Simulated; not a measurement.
# Rh: a line through an energy map

One line of a two-coordinate grid on Rh (Fm-3m, No. 225; 1 atom in the cell): c/a of the conventional cell is varied, at volume per atom = 11.11 Å³.

Computed with an electronic-structure code (DFT LDA, scalar-relativistic, plane waves, PAW, unless a step's input says otherwise).

23 further runs of the same task are left out: 23 set aside as unsound or not needed.

## 1. Starting point

Symmetry: Fm-3m, No. 225, cubic system. The conventional cell has a = 3.754 Å, b = 3.754 Å, c = 3.754 Å, α = 90.00°, β = 90.00°, γ = 90.00°. Rh (site symmetry m-3m) has 12 Rh at 2.65 Å as nearest neighbours.

As a file:

```cif
data_structure
_symmetry_space_group_name_H-M 'P 1'
_symmetry_Int_Tables_number 1
_cell_length_a 2.6545
_cell_length_b 2.6545
_cell_length_c 2.6545
_cell_angle_alpha 60.000
_cell_angle_beta 60.000
_cell_angle_gamma 60.000
_cell_volume 13.23
loop_
_atom_site_label
_atom_site_type_symbol
_atom_site_fract_x
_atom_site_fract_y
_atom_site_fract_z
_atom_site_occupancy
Rh1 Rh 0.00000 0.00000 0.00000 1
```

It is the result of an earlier relaxation at this level (volume 13.23 Å³/atom; gap on the mesh: none (metal)).

## 2. The scan

The energy is mapped over volume and the cell's shape.

The axes are (1) volume per atom: 7 values from 11.11 to 15.34 Å³; (2) c/a of the conventional cell: 9 values from 0.629 to 1.167.

Nothing else is relaxed (symmetry fixes all fractional coordinates). Energies count from the relaxed crystal. Points are written as (first, second).

## 3. The run at (11.11 Å³, 0.629)

input.yaml

```yaml
crystal:
  lattice:
    - [0.0, 2.0667999853, 1.3004305507]
    - [2.0667999853, 0.0, 1.3004305507]
    - [2.0667999853, 2.0667999853, 0.0]
  atoms:
    - { symbol: Rh, position: [0.0, 0.0, 0.0] }
basis:
  ecutwfc: 420
kpoints:
  mp_grid: { grid: [22, 22, 22] }
hamiltonian:
  xc: lda
  pseudopotentials: { kind: paw, paw: { folder: soft_1 } }
scf:
  occupations: { method: gaussian, width: 0.15 }
output:
  forces: true
  stress: true
  eigenvalues: true
```

Command:

```
> dft run input.yaml --threads 1 --pin off --max-ram 2048MiB --backend cpu --events-out ev --progress --plain --runs-dir out
```

Standard output, cut to the lines that bear on the results:

```text
Warning: <dir> the record states the generating functional pbe (its physics header spells it `PBE`), which answers neither for hamiltonian.xc's functional nor for the lda family's — results may be inconsistent (PPs are generated against a specific XC)
Warning: RAYON_NUM_THREADS=1 ignored (pool sized by the plan → 1); use --threads N
[...]
Pseudopotentials: kind: paw
Pseudopotential: Rh, paw, valence charge 17, recommended cutoff 420 eV (normal), <dir>
Functional definition: SPW92
[...]
Crystal: 1 atoms, lattice volume = 11.110 Å³
Basis set: ecut = 420 eV, 201 PW (Γ)
Bands: 13, of which v1, the nominal top of the filled ones, is band 9 counted from 1 (8 counted from 0)
Symmetry: 16 space group operations
Space group: I4/mmm (ITA 139), of the structure as read, at distance tolerance 2.2e-5 Å
k-points: 834 of 10648
[...]
SCF iter   1: F=—  HF=-6278.205824 eV  |F-HF|=—  |Δ(HF+E_count)|=         —  Δρ=1.17e-1  dr2=1.13e0  ethr=3.10e-3  ⟨swp⟩=5.0  Hψ=56137  notcnv=0
[...]
SCF iter   6: F=-6277.804365 eV  HF=-6277.804365 eV  |F-HF|=2.44e-9  |Δ(HF+E_count)|=   6.38e-7  Δρ=9.76e-6  dr2=7.38e-9  ethr=5.88e-10  ⟨swp⟩=6.1  Hψ=50687  notcnv=0
[...]
SCF converged after 6 iterations
Free energy (F): -6277.804365 eV
[...]
E sigma→0 (E₀):  -6277.797672 eV
Entropy (-TS):   -0.013386 eV (-13.386 meV/atom)
Fermi energy:    28.640927 eV
[...]
--- Forces (eV/Å), atoms counted from 1 ---
  atom   1  Rh     0.00000000     0.00000000    -0.00000000
[...]
--- Stress (GPa, compression-positive) ---
      103.114950       0.000000       0.000000
        0.000000     103.114950       0.000000
        0.000000       0.000000      77.298627
  P = ⅓ Tr σ = 94.5095 GPa (945.095 kbar)
--- Band table (eV; the first three rows and the last of 834) ---
  k-point 0: bands = ["-50.4825", "-17.7040", "-17.5390", "-17.5390", "19.2741", "23.6494", "25.1239", "25.1239", "26.6223", "28.8125", "46.0496", "46.0496", "49.0087"]
[...]
```

It took 14 s on 1 thread of Arm Neoverse N1, shared host; peak memory 0.38 GiB.

That is 890 meV/atom from the zero.

## 4. Changing settings: ecutwfc 22.0 Ry, xc_grid 1, lower_state_search light

input.yaml, as its differences from that of step 3:

```diff
@@ -8,3 +8,4 @@
 basis:
-  ecutwfc: 420
+  ecutwfc: "22.0 Ry"
+  xc_grid: 1
 kpoints:
@@ -16,5 +17,6 @@
   occupations: { method: gaussian, width: 0.15 }
+  lower_state_search: light
 output:
   forces: true
+  eigenvalues: true
   stress: true
-  eigenvalues: true
```

Command:

```
> dft run input.yaml --threads 1 --pin off --max-ram 2048MiB --backend cpu --events-out ev --progress --plain --runs-dir out
```

Standard output, cut to the lines that bear on the results:

```text
Warning: basis.ecutwfc = 299.325248705868 eV is below the records' recommended 420 eV, and the density's cutoff is lower with it unless basis.ecutrho_ratio is high enough to keep the records' density cutoff: compare with a run at a higher cutoff
Warning: <dir> the record states the generating functional pbe (its physics header spells it `PBE`), which answers neither for hamiltonian.xc's functional nor for the lda family's — results may be inconsistent (PPs are generated against a specific XC)
Warning: RAYON_NUM_THREADS=1 ignored (pool sized by the plan → 1); use --threads N
[...]
Pseudopotentials: kind: paw
Pseudopotential: Rh, paw, valence charge 17, recommended cutoff 420 eV (normal), <dir>
Functional definition: SPW92
[...]
Crystal: 1 atoms, lattice volume = 11.110 Å³
Basis set: ecut = 299.325248705868 eV, 139 PW (Γ)
Bands: 13, of which v1, the nominal top of the filled ones, is band 9 counted from 1 (8 counted from 0)
Symmetry: 16 space group operations
Space group: I4/mmm (ITA 139), of the structure as read, at distance tolerance 2.2e-5 Å
k-points: 834 of 10648
[...]
SCF iter   1: F=—  HF=-6278.055544 eV  |F-HF|=—  |Δ(HF+E_count)|=         —  Δρ=1.17e-1  dr2=1.17e0  ethr=3.10e-3  ⟨swp⟩=5.0  Hψ=53593  notcnv=0
[...]
SCF iter   6: F=-6277.633628 eV  HF=-6277.633628 eV  |F-HF|=4.62e-9  |Δ(HF+E_count)|=   2.44e-7  Δρ=1.01e-5  dr2=8.71e-9  ethr=5.88e-10  ⟨swp⟩=6.0  Hψ=46080  notcnv=0
[...]
SCF converged after 6 iterations
Free energy (F): -6277.633628 eV
[...]
E sigma→0 (E₀):  -6277.626956 eV
Entropy (-TS):   -0.013344 eV (-13.344 meV/atom)
Fermi energy:    28.637184 eV
[...]
--- Forces (eV/Å), atoms counted from 1 ---
  atom   1  Rh     0.00000000     0.00000000     0.00000000
[...]
--- Stress (GPa, compression-positive) ---
      104.956738       0.000000       0.000000
        0.000000     104.956738       0.000000
        0.000000       0.000000      80.164431
  P = ⅓ Tr σ = 96.6926 GPa (966.926 kbar)
--- Band table (eV; the first three rows and the last of 834) ---
  k-point 0: bands = ["-50.5667", "-17.7685", "-17.5971", "-17.5971", "19.2670", "23.6403", "25.1030", "25.1030", "26.6039", "28.8056", "46.0631", "46.0631", "49.0288"]
[...]
```

Run time: 8.9 s. Hardware: 1 thread of Arm Neoverse N1, shared host; peak memory 0.34 GiB.

| run | ending | energy change | pressure (GPa) | gap (eV) | force (eV/Å) | cycles | time |
| --- | --- | --- | --- | --- | --- | --- | --- |
| step 3 | converged | 0 | 94.5 | 0.00 | 0.00 | 6 | 14 s |
| variant | converged | +170.7 meV/atom | 96.7 | 0.00 | 0.00 | 6 | 8.9 s |

The log warns that the cutoff is under what these potentials recommend, so the shift holds truncation error. Cost: 8.9 s against 14 s.

## 5. Point (11.11 Å³, 0.680)

input.yaml, as its differences from that of step 3:

```diff
@@ -2,5 +2,5 @@
   lattice:
-    - [0.0, 2.0667999853, 1.3004305507]
-    - [2.0667999853, 0.0, 1.3004305507]
-    - [2.0667999853, 2.0667999853, 0.0]
+    - [0.0, 2.014291242, 1.3691137572]
+    - [2.014291242, 0.0, 1.3691137572]
+    - [2.014291242, 2.014291242, 0.0]
   atoms:
```

Command:

```
> dft run input.yaml --threads 1 --pin off --max-ram 2048MiB --backend cpu --events-out ev --progress --plain --runs-dir out
```

Standard output, cut to the lines that bear on the results:

```text
[...]
SCF converged after 6 iterations
Free energy (F): -6277.703862 eV
[...]
E sigma→0 (E₀):  -6277.694753 eV
Entropy (-TS):   -0.018218 eV (-18.218 meV/atom)
Fermi energy:    28.635417 eV
[...]
--- Forces (eV/Å), atoms counted from 1 ---
  atom   1  Rh     0.00000000     0.00000000     0.00000000
[...]
--- Stress (GPa, compression-positive) ---
      103.093540       0.000000       0.000000
        0.000000     103.093540       0.000000
        0.000000       0.000000      81.279345
  P = ⅓ Tr σ = 95.8221 GPa (958.221 kbar)
--- Band table (eV; the first three rows and the last of 834) ---
  k-point 0: bands = ["-50.4465", "-17.6370", "-17.5275", "-17.5275", "19.2682", "24.2203", "24.6805", "24.6805", "27.5204", "28.2857", "46.5304", "46.5304", "47.5070"]
[...]
```

It took 14 s on 1 thread of Arm Neoverse N1, shared host; peak memory 0.38 GiB.

On the map this point reads 991 meV/atom.

## 6. Grid point (11.11 Å³, 0.734)

input.yaml, as its differences from that of step 5:

```diff
@@ -2,5 +2,5 @@
   lattice:
-    - [0.0, 2.014291242, 1.3691137572]
-    - [2.014291242, 0.0, 1.3691137572]
-    - [2.014291242, 2.014291242, 0.0]
+    - [0.0, 1.9630747863, 1.4414858156]
+    - [1.9630747863, 0.0, 1.4414858156]
+    - [1.9630747863, 1.9630747863, 0.0]
   atoms:
```

Command:

```
> dft run input.yaml --threads 1 --pin off --max-ram 2048MiB --backend cpu --events-out ev --progress --plain --runs-dir out
```

Standard output, cut to the lines that bear on the results:

```text
[...]
SCF converged after 6 iterations
Free energy (F): -6277.703180 eV
[...]
E sigma→0 (E₀):  -6277.693759 eV
Entropy (-TS):   -0.018843 eV (-18.843 meV/atom)
Fermi energy:    28.645980 eV
[...]
--- Forces (eV/Å), atoms counted from 1 ---
  atom   1  Rh     0.00000000     0.00000000     0.00000000
[...]
--- Stress (GPa, compression-positive) ---
       88.357278       0.000000       0.000000
        0.000000      88.357278       0.000000
        0.000000       0.000000     110.788773
  P = ⅓ Tr σ = 95.8344 GPa (958.344 kbar)
--- Band table (eV; the first three rows and the last of 834) ---
  k-point 0: bands = ["-50.4468", "-17.5935", "-17.5935", "-17.5066", "19.2680", "24.3852", "24.3852", "24.8073", "27.5695", "28.2376", "46.2627", "47.1496", "47.1496"]
[...]
```

It took 14 s on 1 thread of Arm Neoverse N1, shared host; peak memory 0.38 GiB.

Energy on the map's scale: 992 meV/atom.

## 7. Grid point (11.11 Å³, 0.793)

input.yaml, as its differences from that of step 6:

```diff
@@ -2,5 +2,5 @@
   lattice:
-    - [0.0, 1.9630747863, 1.4414858156]
-    - [1.9630747863, 0.0, 1.4414858156]
-    - [1.9630747863, 1.9630747863, 0.0]
+    - [0.0, 1.913229723, 1.5175738163]
+    - [1.913229723, 0.0, 1.5175738163]
+    - [1.913229723, 1.913229723, 0.0]
   atoms:
```

Command:

```
> dft run input.yaml --threads 1 --pin off --max-ram 2048MiB --backend cpu --events-out ev --progress --plain --runs-dir out
```

Standard output, cut to the lines that bear on the results:

```text
Warning: <dir> the record states the generating functional pbe (its physics header spells it `PBE`), which answers neither for hamiltonian.xc's functional nor for the lda family's — results may be inconsistent (PPs are generated against a specific XC)
Warning: RAYON_NUM_THREADS=1 ignored (pool sized by the plan → 1); use --threads N
[...]
Pseudopotentials: kind: paw
Pseudopotential: Rh, paw, valence charge 17, recommended cutoff 420 eV (normal), <dir>
Functional definition: SPW92
[...]
Crystal: 1 atoms, lattice volume = 11.110 Å³
Basis set: ecut = 420 eV, 217 PW (Γ)
Bands: 13, of which v1, the nominal top of the filled ones, is band 9 counted from 1 (8 counted from 0)
Symmetry: 16 space group operations
Space group: I4/mmm (ITA 139), of the structure as read, at distance tolerance 2.2e-5 Å
k-points: 834 of 10648
[...]
SCF iter   1: F=—  HF=-6278.244268 eV  |F-HF|=—  |Δ(HF+E_count)|=         —  Δρ=1.16e-1  dr2=1.16e0  ethr=3.10e-3  ⟨swp⟩=4.9  Hψ=55743  notcnv=0
[...]
SCF iter   6: F=-6277.834732 eV  HF=-6277.834732 eV  |F-HF|=3.73e-10  |Δ(HF+E_count)|=   9.42e-8  Δρ=6.67e-6  dr2=1.25e-9  ethr=5.88e-10  ⟨swp⟩=5.9  Hψ=48205  notcnv=0
[...]
SCF converged after 6 iterations
Free energy (F): -6277.834732 eV
[...]
E sigma→0 (E₀):  -6277.827022 eV
Entropy (-TS):   -0.015419 eV (-15.419 meV/atom)
Fermi energy:    28.739686 eV
[...]
--- Forces (eV/Å), atoms counted from 1 ---
  atom   1  Rh     0.00000000     0.00000000    -0.00000000
[...]
--- Stress (GPa, compression-positive) ---
       77.139039       0.000000       0.000000
        0.000000      77.139039       0.000000
        0.000000       0.000000     125.678078
  P = ⅓ Tr σ = 93.3187 GPa (933.187 kbar)
--- Band table (eV; the first three rows and the last of 834) ---
  k-point 0: bands = ["-50.5012", "-17.6588", "-17.6588", "-17.5329", "19.2686", "24.2042", "24.2042", "25.4524", "26.8347", "28.5475", "45.3397", "47.8763", "47.8763"]
[...]
```

Wall time 14 s (1 thread of Arm Neoverse N1, shared host); peak memory 0.38 GiB.

That is 860 meV/atom from the zero.

## 8. Point (11.11 Å³, 0.857)

input.yaml, as its differences from that of step 7:

```diff
@@ -2,5 +2,5 @@
   lattice:
-    - [0.0, 1.913229723, 1.5175738163]
-    - [1.913229723, 0.0, 1.5175738163]
-    - [1.913229723, 1.913229723, 0.0]
+    - [0.0, 1.864595536, 1.5977719148]
+    - [1.864595536, 0.0, 1.5977719148]
+    - [1.864595536, 1.864595536, 0.0]
   atoms:
@@ -20 +20,5 @@
   eigenvalues: true
+  write_density: true
+  write_potential: true
+  elf: true
+  volumetric_format: npy
```

Command:

```
> dft run input.yaml --threads 1 --pin off --max-ram 2048MiB --backend cpu --events-out ev --progress --plain --runs-dir out
```

Standard output, cut to the lines that bear on the results:

```text
Warning: <dir> the record states the generating functional pbe (its physics header spells it `PBE`), which answers neither for hamiltonian.xc's functional nor for the lda family's — results may be inconsistent (PPs are generated against a specific XC)
Warning: RAYON_NUM_THREADS=1 ignored (pool sized by the plan → 1); use --threads N
[...]
Pseudopotentials: kind: paw
Pseudopotential: Rh, paw, valence charge 17, recommended cutoff 420 eV (normal), <dir>
Functional definition: SPW92
[...]
Crystal: 1 atoms, lattice volume = 11.110 Å³
Basis set: ecut = 420 eV, 225 PW (Γ)
Bands: 13, of which v1, the nominal top of the filled ones, is band 9 counted from 1 (8 counted from 0)
Symmetry: 16 space group operations
Space group: I4/mmm (ITA 139), of the structure as read, at distance tolerance 2.2e-5 Å
k-points: 834 of 10648
[...]
SCF iter   1: F=—  HF=-6278.455872 eV  |F-HF|=—  |Δ(HF+E_count)|=         —  Δρ=1.19e-1  dr2=1.24e0  ethr=3.10e-3  ⟨swp⟩=5.0  Hψ=55963  notcnv=0
[...]
SCF iter   6: F=-6278.015171 eV  HF=-6278.015171 eV  |F-HF|=3.15e-10  |Δ(HF+E_count)|=   1.28e-8  Δρ=7.80e-6  dr2=1.64e-9  ethr=5.88e-10  ⟨swp⟩=9.0  Hψ=68702  notcnv=0
[...]
SCF converged after 6 iterations
Free energy (F): -6278.015171 eV
[...]
E sigma→0 (E₀):  -6278.009125 eV
Entropy (-TS):   -0.012092 eV (-12.092 meV/atom)
Fermi energy:    28.846542 eV
[...]
--- Forces (eV/Å), atoms counted from 1 ---
  atom   1  Rh     0.00000000     0.00000000    -0.00000000
[...]
--- Stress (GPa, compression-positive) ---
       73.626404       0.000000       0.000000
        0.000000      73.626404       0.000000
        0.000000       0.000000     122.334954
  P = ⅓ Tr σ = 89.8626 GPa (898.626 kbar)
--- Band table (eV; the first three rows and the last of 834) ---
  k-point 0: bands = ["-50.5589", "-17.7084", "-17.7084", "-17.6081", "19.2683", "24.1737", "24.1737", "26.0912", "26.1367", "28.5054", "44.7054", "48.7165", "48.7165"]
[...]
```

It took 18 s on 1 thread of Arm Neoverse N1, shared host; peak memory 0.38 GiB.

The maps below are laid out on this run's own conventional cell (a, b, c = 2.637, 2.637, 3.196 Å).

Density in a lattice plane of the grid's cell (edges 2.64 and 3.20 Å, at 0.000 of the third edge), which holds Rh.

Ten even steps from ' ' (0.26 e/Å³) to '@' (14.95 e/Å³):
```
@@%%##++--::..              ..::--++##%%
##**++==::..                  ..::==++**
++==--::....                  ....::--==
::::::....                      ....::::
....                                  ..
                                        
                                        
                                        
                                        
                                        
                                        
                                        
                                        
                                        
....                                  ..
::::::....                      ....::::
++==--::....                  ....::--==
##**++==::..                  ..::==++**
@@%%##++--::..              ..::--++##%%
@@@@##**==::..              ..::==**##@@
```
Columns run along the first of these edges and rows up along the second, over one cell in 20 and 20 even steps from the bottom left corner. Atoms in the plane (fractional): Rh at (0.00, 0.00).

ELF in the same plane.

Ten even steps from ' ' (0.20) to '@' (0.77):
```
@@@@@@%%##++--....  ..  ....--++##%%@@@@
@@%%%%##**==::..    ..    ..::==**##%%%%
%%%%##**==--..    ......    ..--==**##%%
##**++==--..      ......      ..--==++**
====--::..      ..........      ..::--==
::::....      ..............      ....::
            ..................          
            ..................          
            ..................          
            ..................          
            ..................          
            ..................          
            ..................          
::::....      ..............      ....::
====--::..      ..........      ..::--==
##**++==--..      ......      ..--==++**
%%%%##**==--..    ......    ..--==**##%%
@@%%%%##**==::..    ..    ..::==**##%%%%
@@@@@@%%##++--....  ..  ....--++##%%@@@@
@@@@@@%%##**==::..  ..  ..::==**##%%@@@@
```
Columns run along the first of these edges and rows up along the second, over one cell in 20 and 20 even steps from the bottom left corner. Atoms in the plane (fractional): Rh at (0.00, 0.00).

Both are smooth fields of the valence electrons: close to the nuclei they are not physical.

Energy on the map's scale: 680 meV/atom.

## 9. The run at (11.11 Å³, 0.926)

input.yaml

```yaml
crystal:
  lattice:
    - [0.0, 1.8172078317, 1.6821892898]
    - [1.8172078317, 0.0, 1.6821892898]
    - [1.8172078317, 1.8172078317, 0.0]
  atoms:
    - { symbol: Rh, position: [0.0, 0.0, 0.0] }
basis:
  ecutwfc: 420
kpoints:
  mp_grid: { grid: [22, 22, 22] }
hamiltonian:
  xc: lda
  pseudopotentials: { kind: paw, paw: { folder: soft_1 } }
scf:
  occupations: { method: gaussian, width: 0.15 }
output:
  forces: true
  stress: true
  eigenvalues: true
```

Command:

```
> dft run input.yaml --threads 1 --pin off --max-ram 2048MiB --backend cpu --events-out ev --progress --plain --runs-dir out
```

Standard output, cut to the lines that bear on the results:

```text
[...]
SCF converged after 6 iterations
Free energy (F): -6278.161121 eV
[...]
E sigma→0 (E₀):  -6278.155887 eV
Entropy (-TS):   -0.010466 eV (-10.466 meV/atom)
Fermi energy:    28.900238 eV
[...]
--- Forces (eV/Å), atoms counted from 1 ---
  atom   1  Rh     0.00000000     0.00000000     0.00000000
[...]
--- Stress (GPa, compression-positive) ---
       76.827928       0.000000       0.000000
        0.000000      76.827928       0.000000
        0.000000       0.000000     107.120413
  P = ⅓ Tr σ = 86.9254 GPa (869.254 kbar)
--- Band table (eV; the first three rows and the last of 834) ---
  k-point 0: bands = ["-50.5967", "-17.7343", "-17.7343", "-17.6788", "19.2667", "24.3068", "24.3068", "25.3421", "26.8433", "28.1564", "44.3342", "49.6542", "49.6542"]
[...]
```

Run time: 14 s. Hardware: 1 thread of Arm Neoverse N1, shared host; peak memory 0.38 GiB.

That is 534 meV/atom from the zero.

## 10. The run at (11.11 Å³, 1.000)

input.yaml, as its differences from that of step 9:

```diff
@@ -2,5 +2,5 @@
   lattice:
-    - [0.0, 1.8172078317, 1.6821892898]
-    - [1.8172078317, 0.0, 1.6821892898]
-    - [1.8172078317, 1.8172078317, 0.0]
+    - [0.0, 1.7710385767, 1.7710385767]
+    - [1.7710385767, 0.0, 1.7710385767]
+    - [1.7710385767, 1.7710385767, 0.0]
   atoms:
```

Command:

```
> dft run input.yaml --threads 1 --pin off --max-ram 2048MiB --backend cpu --events-out ev --progress --plain --runs-dir out
```

Standard output, cut to the lines that bear on the results:

```text
Warning: <dir> the record states the generating functional pbe (its physics header spells it `PBE`), which answers neither for hamiltonian.xc's functional nor for the lda family's — results may be inconsistent (PPs are generated against a specific XC)
Warning: RAYON_NUM_THREADS=1 ignored (pool sized by the plan → 1); use --threads N
[...]
Pseudopotentials: kind: paw
Pseudopotential: Rh, paw, valence charge 17, recommended cutoff 420 eV (normal), <dir>
Functional definition: SPW92
[...]
Crystal: 1 atoms, lattice volume = 11.110 Å³
Basis set: ecut = 420 eV, 229 PW (Γ)
Bands: 13, of which v1, the nominal top of the filled ones, is band 9 counted from 1 (8 counted from 0)
Symmetry: 48 space group operations
Space group: Fm-3m (ITA 225), of the structure as read, at distance tolerance 2.2e-5 Å
k-points: 328 of 10648
[...]
SCF iter   1: F=—  HF=-6278.689603 eV  |F-HF|=—  |Δ(HF+E_count)|=         —  Δρ=1.23e-1  dr2=1.32e0  ethr=3.10e-3  ⟨swp⟩=4.9  Hψ=21996  notcnv=0
[...]
SCF iter   6: F=-6278.217507 eV  HF=-6278.217507 eV  |F-HF|=1.69e-9  |Δ(HF+E_count)|=   6.48e-8  Δρ=5.48e-6  dr2=2.55e-9  ethr=5.88e-10  ⟨swp⟩=6.2  Hψ=19222  notcnv=0
[...]
SCF converged after 6 iterations
Free energy (F): -6278.217507 eV
[...]
E sigma→0 (E₀):  -6278.212087 eV
Entropy (-TS):   -0.010839 eV (-10.839 meV/atom)
Fermi energy:    28.918480 eV
[...]
--- Forces (eV/Å), atoms counted from 1 ---
  atom   1  Rh     0.00000000    -0.00000000    -0.00000000
[...]
--- Stress (GPa, compression-positive) ---
       85.722678      -0.000000      -0.000000
        0.000000      85.722678      -0.000000
        0.000000       0.000000      85.722678
  P = ⅓ Tr σ = 85.7227 GPa (857.227 kbar)
--- Band table (eV; the first three rows and the last of 328) ---
  k-point 0: bands = ["-50.6064", "-17.7279", "-17.7279", "-17.7279", "19.2656", "24.6011", "24.6011", "24.6011", "27.5549", "27.5549", "44.2136", "50.6570", "50.6570"]
[...]
```

Run time: 5.4 s. Hardware: 1 thread of Arm Neoverse N1, shared host; peak memory 0.3 GiB.

That is 477 meV/atom from the zero.

[end of part 1 of 2]
